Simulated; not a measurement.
**AlGaCl (quartet): PBE, r2SCAN, PBE0, B3LYP, wB97M-V, B2PLYP over vertical spin and charge gaps, cc-pVTZ**

How well do these functionals follow the top wave-function level for AlGaCl (quartet) over vertical spin and charge gaps?

Method: cc-pVTZ, all electrons in the functionals, frozen cores in the correlation of double hybrids and RPA; program: unnamed code, Gaussian basis.

Plan: PBE, r2SCAN, PBE0, B3LYP, wB97M-V, B2PLYP, at charge 0, quartet; charge 0, doublet; charge 0, sextet; charge 1, triplet; charge 1, quintet.

10 further runs of the same task are left out: 5 for a known fault of the program, 5 set aside as unsound or not needed.

## 1. The geometry

The geometry is a PBE0/def2-TZVP stationary point (not a proven minimum). No spin-orbit coupling is included. The filled d shell of Ga may be among the frozen orbitals whatever the setting's name suggests; the logs give the count.

3 atoms, charge 0, spin multiplicity 4.

Atoms are counted from 1 here; the program's logs count them from 0.

Bond lengths: Cl1–Al2 2.091 Å, Al2–Ga3 2.316 Å. Angles: Cl1–Al2–Ga3 180.0°.

No dispersion term is added; wB97M-V holds VV10 nonlocal correlation. B3LYP takes the VWN-RPA correlation.

The geometry shown and the zero of energy belong to the point charge 0, quartet. The yardstick, UCCSDT(Q), and other wave-function levels (R restricted, U unrestricted, valence and pair active spaces) come from earlier runs.

## 2. PBE, charge 0, quartet

Input file in.yaml:

```yaml
crystal:
  periodic: [false, false, false]
  atoms:
    - {symbol: Cl, position_ang: [0.000000, 0.000000, -2.166000]}
    - {symbol: Al, position_ang: [0.000000, 0.000000, -0.075200]}
    - {symbol: Ga, position_ang: [0.000000, 0.000000, 2.241200]}
basis:
  gaussian: {orbitals: cc-pVTZ}
magnetization: {spin_polarized: true, initial_magnetization: 3}
hamiltonian: {xc: {name: PBE}}
output: {orbitals: {seedname: orbitals}}
```

The run is started by

```sh
$ dft run in.yaml --threads 2 --pin off --events-out ev --progress --plain --max-ram 24576MiB --backend cuda --devices 0, --max-vram 18GiB
```

The program printed (excerpt; [...] marks lines left out):

```text
Functional definition: PBE
  name "PBE"
  cite "Perdew, Burke & Ernzerhof, Phys. Rev. Lett. 77, 3865 (1996) doi:10.1103/PhysRevLett.77.3865"
  parent pbe
[...]
909 factors; their error is unknown
[...]
mean field -71482.11101943 eV, -2626.9191276491 hartree, gradient 5.2e-5 eV, S^2 3.753331; 0 other end points of the search recorded, 0 dependent functions left out
reference -71482.11105684 eV, -2626.9191290237 hartree; 32, 29 occupied and 79, 82 virtual orbitals, 909 factors
Total energy: -71482.11105684 eV, -2626.9191290237 hartree
```

Run time: 14 s. Hardware: 1 × H100 (card shared with other runs) with 2 threads of AMD EPYC 7R13, shared host; peak host memory 0.77 GiB.

From the report: ⟨S²⟩ of the determinant 3.753 (pure quartet: 3.75).

## 3. PBE, charge 0, doublet

in.yaml, as its differences from that of step 2:

```diff
@@ -8,3 +8,3 @@
   gaussian: {orbitals: cc-pVTZ}
-magnetization: {spin_polarized: true, initial_magnetization: 3}
+magnetization: {spin_polarized: true, initial_magnetization: 1}
 hamiltonian: {xc: {name: PBE}}
```

Same command.

The program printed (excerpt; [...] marks lines left out):

```text
Functional definition: PBE
  name "PBE"
  cite "Perdew, Burke & Ernzerhof, Phys. Rev. Lett. 77, 3865 (1996) doi:10.1103/PhysRevLett.77.3865"
  parent pbe
[...]
909 factors; their error is unknown
[...]
mean field -71482.94353763 eV, -2626.9497221284 hartree, gradient 1.4e-5 eV, S^2 0.754520; 6 other end points of the search recorded, 0 dependent functions left out
reference -71482.94357209 eV, -2626.9497233948 hartree; 31, 30 occupied and 80, 81 virtual orbitals, 909 factors
Total energy: -71482.94357209 eV, -2626.9497233948 hartree
```

Run time: 7 s. Hardware: 1 × H100 (card shared with other runs) with 2 threads of AMD EPYC 7R13, shared host; peak host memory 0.77 GiB.

From the report: ⟨S²⟩ of the determinant 0.755 (pure doublet: 0.75).

From charge 0, quartet: -19.2 kcal/mol.

## 4. PBE, charge 0, sextet

in.yaml, as its differences from that of step 3:

```diff
@@ -8,3 +8,3 @@
   gaussian: {orbitals: cc-pVTZ}
-magnetization: {spin_polarized: true, initial_magnetization: 1}
+magnetization: {spin_polarized: true, initial_magnetization: 5}
 hamiltonian: {xc: {name: PBE}}
```

Launched as before.

The program printed (excerpt; [...] marks lines left out):

```text
Functional definition: PBE
  name "PBE"
  cite "Perdew, Burke & Ernzerhof, Phys. Rev. Lett. 77, 3865 (1996) doi:10.1103/PhysRevLett.77.3865"
  parent pbe
[...]
909 factors; their error is unknown
[...]
mean field -71475.51053759 eV, -2626.6765644154 hartree, gradient 8.1e-6 eV, S^2 8.752729; 16 other end points of the search recorded, 0 dependent functions left out
reference -71475.51057336 eV, -2626.6765657297 hartree; 33, 28 occupied and 78, 83 virtual orbitals, 909 factors
Total energy: -71475.51057336 eV, -2626.6765657297 hartree
```

Run time: 61 s. Hardware: 1 × H100 (card shared with other runs) with 2 threads of AMD EPYC 7R13, shared host; peak host memory 0.78 GiB.

From the report: ⟨S²⟩ of the determinant 8.753 (pure sextet: 8.75).

From charge 0, quartet: +152.2 kcal/mol.

## 5. PBE, charge 1, triplet

in.yaml, as its differences from that of step 4:

```diff
@@ -8,3 +8,4 @@
   gaussian: {orbitals: cc-pVTZ}
-magnetization: {spin_polarized: true, initial_magnetization: 5}
+total_charge: 1
+magnetization: {spin_polarized: true, initial_magnetization: 2}
 hamiltonian: {xc: {name: PBE}}
```

Same command.

The program printed (excerpt; [...] marks lines left out):

```text
Functional definition: PBE
  name "PBE"
  cite "Perdew, Burke & Ernzerhof, Phys. Rev. Lett. 77, 3865 (1996) doi:10.1103/PhysRevLett.77.3865"
  parent pbe
[...]
909 factors; their error is unknown
[...]
mean field -71474.99246664 eV, -2626.6575256590 hartree, gradient 6.5e-6 eV, S^2 2.004062; 7 other end points of the search recorded, 0 dependent functions left out
reference -71474.99250721 eV, -2626.6575271500 hartree; 31, 29 occupied and 80, 82 virtual orbitals, 909 factors
Total energy: -71474.99250721 eV, -2626.6575271500 hartree
```

Run time: 8 s. Hardware: 1 × H100 (card shared with other runs) with 2 threads of AMD EPYC 7R13, shared host; peak host memory 0.78 GiB.

From the report: ⟨S²⟩ of the determinant 2.004 (pure triplet: 2.00).

From charge 0, quartet: +164.2 kcal/mol.

## 6. PBE, charge 1, quintet

in.yaml, as its differences from that of step 5:

```diff
@@ -9,3 +9,3 @@
 total_charge: 1
-magnetization: {spin_polarized: true, initial_magnetization: 2}
+magnetization: {spin_polarized: true, initial_magnetization: 4}
 hamiltonian: {xc: {name: PBE}}
```

The command is unchanged.

The program printed (excerpt; [...] marks lines left out):

```text
Functional definition: PBE
  name "PBE"
  cite "Perdew, Burke & Ernzerhof, Phys. Rev. Lett. 77, 3865 (1996) doi:10.1103/PhysRevLett.77.3865"
  parent pbe
[...]
909 factors; their error is unknown
[...]
mean field -71470.41988949 eV, -2626.4894865481 hartree, gradient 1.7e-5 eV, S^2 6.002815; 15 other end points of the search recorded, 0 dependent functions left out
reference -71470.41992998 eV, -2626.4894880363 hartree; 32, 28 occupied and 79, 83 virtual orbitals, 909 factors
Total energy: -71470.41992998 eV, -2626.4894880363 hartree
```

Wall time 22 s (1 × H100 (card shared with other runs) with 2 threads of AMD EPYC 7R13, shared host); peak host memory 0.78 GiB.

From the report: ⟨S²⟩ of the determinant 6.003 (pure quintet: 6.00).

From charge 0, quartet: +269.6 kcal/mol.

## 7. r2SCAN, charge 0, quartet

Input file in.yaml:

```yaml
crystal:
  periodic: [false, false, false]
  atoms:
    - {symbol: Cl, position_ang: [0.000000, 0.000000, -2.166000]}
    - {symbol: Al, position_ang: [0.000000, 0.000000, -0.075200]}
    - {symbol: Ga, position_ang: [0.000000, 0.000000, 2.241200]}
basis:
  gaussian: {orbitals: cc-pVTZ}
magnetization: {spin_polarized: true, initial_magnetization: 3}
hamiltonian: {xc: {name: r2SCAN}}
output: {forces: true}
```

The command is unchanged.

The program printed:

```text
Functional definition: r2SCAN
  name "r2SCAN"
  cite "Furness, Kaplan, Ning, Perdew & Sun, J. Phys. Chem. Lett. 11, 8208 (2020) doi:10.1021/acs.jpclett.0c02405"
  cite "Furness, Kaplan, Ning, Perdew & Sun, J. Phys. Chem. Lett. 11, 9248 (2020) doi:10.1021/acs.jpclett.0c03077"
  parent r2scan
  parameter k0 = 0.174
  parameter k1 = 0.065
  parameter a1 = 4.9479
  exchange = r2scan_x(k0 = k0, k1 = k1, a1 = a1)
  correlation = r2scan_c
909 factors; their error is unknown
mean field evaluation 1: about -71496.2499 eV, gradient 1.4e1 eV
mean field evaluation 2: about -71495.4722 eV, gradient 1.8e1 eV
mean field evaluation 4: about -71497.1214 eV, gradient 1.3e0 eV
mean field evaluation 8: about -71497.1155 eV, gradient 3.8e-2 eV
mean field evaluation 16: about -71497.1155 eV, gradient 6.9e-5 eV
mean field -71497.11546985 eV, -2627.4705310316 hartree, gradient 6.9e-5 eV, S^2 3.761737; 0 other end points of the search recorded, 0 dependent functions left out
the calculation of the forces begins
reference -71497.11548486 eV, -2627.4705315831 hartree; 32, 29 occupied and 79, 82 virtual orbitals, 909 factors
Total energy: -71497.11548486 eV, -2627.4705315831 hartree
Atom 0 at     0.000000     0.000000    -2.166000 Å, force     0.000000     0.000000    -0.146130 eV/Å
Atom 1 at     0.000000     0.000000    -0.075200 Å, force    -0.000000    -0.000000     0.147674 eV/Å
Atom 2 at     0.000000     0.000000     2.241200 Å, force     0.000000     0.000000    -0.001545 eV/Å
Dipole moment:     0.000000    -0.000000     0.257219 e Å
```

It took 14 s on 1 × H100 (card shared with other runs) with 2 threads of AMD EPYC 7R13, shared host; peak host memory 0.81 GiB.

From the report: ⟨S²⟩ of the determinant 3.762 (pure quartet: 3.75).

## 8. r2SCAN, charge 0, doublet

in.yaml, as its differences from that of step 7:

```diff
@@ -8,4 +8,3 @@
   gaussian: {orbitals: cc-pVTZ}
-magnetization: {spin_polarized: true, initial_magnetization: 3}
+magnetization: {spin_polarized: true, initial_magnetization: 1}
 hamiltonian: {xc: {name: r2SCAN}}
-output: {forces: true}
```

Same command.

The program printed (excerpt; [...] marks lines left out):

```text
Functional definition: r2SCAN
  name "r2SCAN"
  cite "Furness, Kaplan, Ning, Perdew & Sun, J. Phys. Chem. Lett. 11, 8208 (2020) doi:10.1021/acs.jpclett.0c02405"
  cite "Furness, Kaplan, Ning, Perdew & Sun, J. Phys. Chem. Lett. 11, 9248 (2020) doi:10.1021/acs.jpclett.0c03077"
  parent r2scan
[...]
909 factors; their error is unknown
[...]
mean field -71497.66204782 eV, -2627.4906174015 hartree, gradient 1.8e-5 eV, S^2 0.915422; 11 other end points of the search recorded, 0 dependent functions left out
reference -71497.66206282 eV, -2627.4906179527 hartree; 31, 30 occupied and 80, 81 virtual orbitals, 909 factors
Total energy: -71497.66206282 eV, -2627.4906179527 hartree
```

It took 7.5 s on 1 × H100 (card shared with other runs) with 2 threads of AMD EPYC 7R13, shared host; peak host memory 0.82 GiB.

From the report: ⟨S²⟩ of the determinant 0.915 (pure doublet: 0.75).

From charge 0, quartet: -12.6 kcal/mol.

## 9. r2SCAN, charge 0, sextet

in.yaml, as its differences from that of step 8:

```diff
@@ -8,3 +8,4 @@
   gaussian: {orbitals: cc-pVTZ}
-magnetization: {spin_polarized: true, initial_magnetization: 1}
+magnetization: {spin_polarized: true, initial_magnetization: 5}
 hamiltonian: {xc: {name: r2SCAN}}
+output: {forces: true}
```

Same command.

The program printed:

```text
Functional definition: r2SCAN
  name "r2SCAN"
  cite "Furness, Kaplan, Ning, Perdew & Sun, J. Phys. Chem. Lett. 11, 8208 (2020) doi:10.1021/acs.jpclett.0c02405"
  cite "Furness, Kaplan, Ning, Perdew & Sun, J. Phys. Chem. Lett. 11, 9248 (2020) doi:10.1021/acs.jpclett.0c03077"
  parent r2scan
  parameter k0 = 0.174
  parameter k1 = 0.065
  parameter a1 = 4.9479
  exchange = r2scan_x(k0 = k0, k1 = k1, a1 = a1)
  correlation = r2scan_c
909 factors; their error is unknown
mean field evaluation 1: about -71488.0557 eV, gradient 1.5e1 eV
mean field evaluation 2: about -71477.4617 eV, gradient 3.5e1 eV
mean field evaluation 4: about -71489.4093 eV, gradient 9.5e0 eV
mean field evaluation 8: about -71486.6569 eV, gradient 1.8e1 eV
mean field evaluation 16: about -71490.4945 eV, gradient 7.7e-1 eV
mean field evaluation 32: about -71489.9415 eV, gradient 1.4e-3 eV
mean field evaluation 64: about -71489.9072 eV, gradient 5.1e-6 eV
mean field evaluation 96: about -71489.4589 eV, gradient 5.2e-4 eV
mean field evaluation 128: about -71490.2965 eV, gradient 2.8e0 eV
mean field evaluation 160: about -71489.5198 eV, gradient 1.9e0 eV
mean field -71490.50916040 eV, -2627.2277536372 hartree, gradient 2.1e-5 eV, S^2 8.755674; 12 other end points of the search recorded, 0 dependent functions left out
the calculation of the forces begins
reference -71490.50917483 eV, -2627.2277541674 hartree; 33, 28 occupied and 78, 83 virtual orbitals, 909 factors
WARN: the results are in doubt because the forces break the atoms' symmetry
Total energy: -71490.50917483 eV, -2627.2277541674 hartree
Atom 0 at     0.000000     0.000000    -2.166000 Å, force     0.045167    -0.002169    -2.348854 eV/Å
Atom 1 at     0.000000     0.000000    -0.075200 Å, force    -0.085935     0.004127    -0.260942 eV/Å
Atom 2 at     0.000000     0.000000     2.241200 Å, force     0.040768    -0.001958     2.609796 eV/Å
Dipole moment:    -0.025847     0.001241     0.170054 e Å
In doubt: the forces break the atoms' symmetry
```

Run time: 55 s. Hardware: 1 × H100 (card shared with other runs) with 2 threads of AMD EPYC 7R13, shared host; peak host memory 0.83 GiB.

From the report: ⟨S²⟩ of the determinant 8.756 (pure sextet: 8.75). The program marks this result as in doubt; its last lines say why.

From charge 0, quartet: +152.3 kcal/mol.

## 10. r2SCAN, charge 1, triplet

in.yaml, as its differences from that of step 9:

```diff
@@ -8,4 +8,4 @@
   gaussian: {orbitals: cc-pVTZ}
-magnetization: {spin_polarized: true, initial_magnetization: 5}
+total_charge: 1
+magnetization: {spin_polarized: true, initial_magnetization: 2}
 hamiltonian: {xc: {name: r2SCAN}}
-output: {forces: true}
```

The command is unchanged.

The program printed (excerpt; [...] marks lines left out):

```text
Functional definition: r2SCAN
  name "r2SCAN"
  cite "Furness, Kaplan, Ning, Perdew & Sun, J. Phys. Chem. Lett. 11, 8208 (2020) doi:10.1021/acs.jpclett.0c02405"
  cite "Furness, Kaplan, Ning, Perdew & Sun, J. Phys. Chem. Lett. 11, 9248 (2020) doi:10.1021/acs.jpclett.0c03077"
  parent r2scan
[...]
909 factors; their error is unknown
[...]
mean field -71489.85679474 eV, -2627.2037796413 hartree, gradient 3.8e-5 eV, S^2 2.012050; 1 other end points of the search recorded, 0 dependent functions left out
reference -71489.85681100 eV, -2627.2037802388 hartree; 31, 29 occupied and 80, 82 virtual orbitals, 909 factors
Total energy: -71489.85681100 eV, -2627.2037802388 hartree
```

Run time: 7 s. Hardware: 1 × H100 (card shared with other runs) with 2 threads of AMD EPYC 7R13, shared host; peak host memory 0.8 GiB.

From the report: ⟨S²⟩ of the determinant 2.012 (pure triplet: 2.00).

From charge 0, quartet: +167.4 kcal/mol.

## 11. r2SCAN, charge 1, quintet

in.yaml, as its differences from that of step 10:

```diff
@@ -9,3 +9,3 @@
 total_charge: 1
-magnetization: {spin_polarized: true, initial_magnetization: 2}
+magnetization: {spin_polarized: true, initial_magnetization: 4}
 hamiltonian: {xc: {name: r2SCAN}}
```

Launched as before.

The program printed (excerpt; [...] marks lines left out):

```text
Functional definition: r2SCAN
  name "r2SCAN"
  cite "Furness, Kaplan, Ning, Perdew & Sun, J. Phys. Chem. Lett. 11, 8208 (2020) doi:10.1021/acs.jpclett.0c02405"
  cite "Furness, Kaplan, Ning, Perdew & Sun, J. Phys. Chem. Lett. 11, 9248 (2020) doi:10.1021/acs.jpclett.0c03077"
  parent r2scan
[...]
909 factors; their error is unknown
[...]
mean field -71485.31280753 eV, -2627.0367911913 hartree, gradient 9.9e-6 eV, S^2 6.005496; 15 other end points of the search recorded, 0 dependent functions left out
reference -71485.31282328 eV, -2627.0367917703 hartree; 32, 28 occupied and 79, 83 virtual orbitals, 909 factors
Total energy: -71485.31282328 eV, -2627.0367917703 hartree
```

It took 21 s on 1 × H100 (card shared with other runs) with 2 threads of AMD EPYC 7R13, shared host; peak host memory 0.83 GiB.

From the report: ⟨S²⟩ of the determinant 6.005 (pure quintet: 6.00).

From charge 0, quartet: +272.2 kcal/mol.

## 12. PBE0, charge 0, quartet

in.yaml, as its differences from that of step 11:

```diff
@@ -8,4 +8,4 @@
   gaussian: {orbitals: cc-pVTZ}
-total_charge: 1
-magnetization: {spin_polarized: true, initial_magnetization: 4}
-hamiltonian: {xc: {name: r2SCAN}}
+magnetization: {spin_polarized: true, initial_magnetization: 3}
+hamiltonian: {xc: {name: PBE0}}
+output: {forces: true, orbitals: {seedname: orbitals}}
```

Same command.

The program printed:

```text
Functional definition: PBE0
  name "PBE0"
  cite "Adamo & Barone, J. Chem. Phys. 110, 6158 (1999) doi:10.1063/1.478522"
  cite "Perdew, Burke & Ernzerhof, Phys. Rev. Lett. 77, 3865 (1996) doi:10.1103/PhysRevLett.77.3865"
  parent pbe
  parameter a = 0.25
  parameter kappa = 0.804
  parameter beta = 0.06672455060314922
  exchange = (1 - a)*pbe_x(kappa = kappa, mu = beta*pi^2/3) + a*exact_x
  correlation = pbe_c(beta = beta)
711 factors; integrals over basis functions are off by at most 1.4e-3 eV
mean field evaluation 1: about -71483.9632 eV, gradient 1.2e1 eV
mean field evaluation 2: about -71483.6536 eV, gradient 1.4e1 eV
mean field evaluation 4: about -71484.7520 eV, gradient 1.0e0 eV
mean field evaluation 8: about -71484.8000 eV, gradient 3.4e-2 eV
mean field evaluation 16: about -71484.8000 eV, gradient 4.1e-5 eV
mean field -71484.79998461 eV, -2627.0179452967 hartree, gradient 3.5e-5 eV, S^2 3.756050; 0 other end points of the search recorded, 0 dependent functions left out
the calculation of the forces begins
reference -71484.80001278 eV, -2627.0179463318 hartree; 32, 29 occupied and 79, 82 virtual orbitals, 711 factors
Total energy: -71484.80001278 eV, -2627.0179463318 hartree
Atom 0 at     0.000000     0.000000    -2.166000 Å, force    -0.000000     0.000000    -0.117490 eV/Å
Atom 1 at     0.000000     0.000000    -0.075200 Å, force     0.000000    -0.000000     0.086889 eV/Å
Atom 2 at     0.000000     0.000000     2.241200 Å, force     0.000000     0.000000     0.030601 eV/Å
Dipole moment:     0.000000    -0.000000     0.264669 e Å
```

It took 13 s on 1 × H100 (card shared with other runs) with 2 threads of AMD EPYC 7R13, shared host; peak host memory 0.78 GiB.

From the report: ⟨S²⟩ of the determinant 3.756 (pure quartet: 3.75).

## 13. PBE0, charge 0, doublet

in.yaml, as its differences from that of step 12:

```diff
@@ -8,4 +8,4 @@
   gaussian: {orbitals: cc-pVTZ}
-magnetization: {spin_polarized: true, initial_magnetization: 3}
+magnetization: {spin_polarized: true, initial_magnetization: 1}
 hamiltonian: {xc: {name: PBE0}}
-output: {forces: true, orbitals: {seedname: orbitals}}
+output: {orbitals: {seedname: orbitals}}
```

Launched as before.

The program printed (excerpt; [...] marks lines left out):

```text
Functional definition: PBE0
  name "PBE0"
  cite "Adamo & Barone, J. Chem. Phys. 110, 6158 (1999) doi:10.1063/1.478522"
  cite "Perdew, Burke & Ernzerhof, Phys. Rev. Lett. 77, 3865 (1996) doi:10.1103/PhysRevLett.77.3865"
  parent pbe
[...]
711 factors; integrals over basis functions are off by at most 1.4e-3 eV
[...]
mean field -71485.54362628 eV, -2627.0452736239 hartree, gradient 1.1e-6 eV, S^2 0.756401; 3 other end points of the search recorded, 0 dependent functions left out
reference -71485.54365227 eV, -2627.0452745789 hartree; 31, 30 occupied and 80, 81 virtual orbitals, 711 factors
Total energy: -71485.54365227 eV, -2627.0452745789 hartree
```

Wall time 7.5 s (1 × H100 (card shared with other runs) with 2 threads of AMD EPYC 7R13, shared host); peak host memory 0.77 GiB.

From the report: ⟨S²⟩ of the determinant 0.756 (pure doublet: 0.75).

From charge 0, quartet: -17.1 kcal/mol.

Orbitals, density, ELF and potential are computed afterwards from the orbital file.

Frontier orbitals at PBE0/cc-pVTZ (alpha spin), with the share of their density that lies nearest to each atom:

```tsv
orbital	energy (eV)	lies on
HOMO	-5.03	Ga3 51 %; Al2 46 %
LUMO	-3.28	Ga3 51 %; Al2 46 %
```

ELF in a plane through or near 3 of the atoms.

Values, 10 rows by 14 columns:
```
0.00 0.00 0.00 0.01 0.01 0.00 0.05 0.33 0.28 0.14 0.12 0.08 0.02 0.00
0.00 0.00 0.04 0.18 0.15 0.04 0.19 0.81 0.62 0.38 0.53 0.59 0.29 0.01
0.00 0.01 0.21 0.53 0.48 0.20 0.30 0.91 0.80 0.54 0.70 0.84 0.74 0.11
0.00 0.07 0.54 0.85 0.83 0.64 0.24 0.51 0.87 0.38 0.27 0.71 0.93 0.51
0.00 0.14 0.72 0.59 0.30 0.82 0.18 0.57 0.65 0.23 0.65 0.30 0.94 0.77
0.00 0.15 0.74 0.41 0.54 0.82 0.48 0.72 0.52 0.34 0.54 0.26 0.94 0.80
0.00 0.10 0.65 0.87 0.77 0.77 0.11 0.15 0.82 0.23 0.28 0.47 0.94 0.68
0.00 0.03 0.38 0.73 0.70 0.41 0.32 0.88 0.86 0.54 0.57 0.85 0.88 0.28
0.00 0.01 0.14 0.41 0.36 0.12 0.27 0.90 0.75 0.50 0.68 0.79 0.60 0.06
0.00 0.00 0.01 0.04 0.03 0.01 0.11 0.61 0.46 0.25 0.30 0.28 0.08 0.00
```
The map spans 9.7 Å across and 5.2 Å up, centred on the molecule. Atoms in the plane (x, y in Å): Cl1 (-2.2, 0.0), Al2 (-0.1, 0.0), Ga3 (2.2, 0.0).

On the surface of density 0.002 e/bohr³ the electrostatic potential runs from -0.40 V near Cl1 to 2.26 V near Al2.

The spin density lies nearest to Ga3 50 %; Al2 47 %.

[end of part 1 of 3]
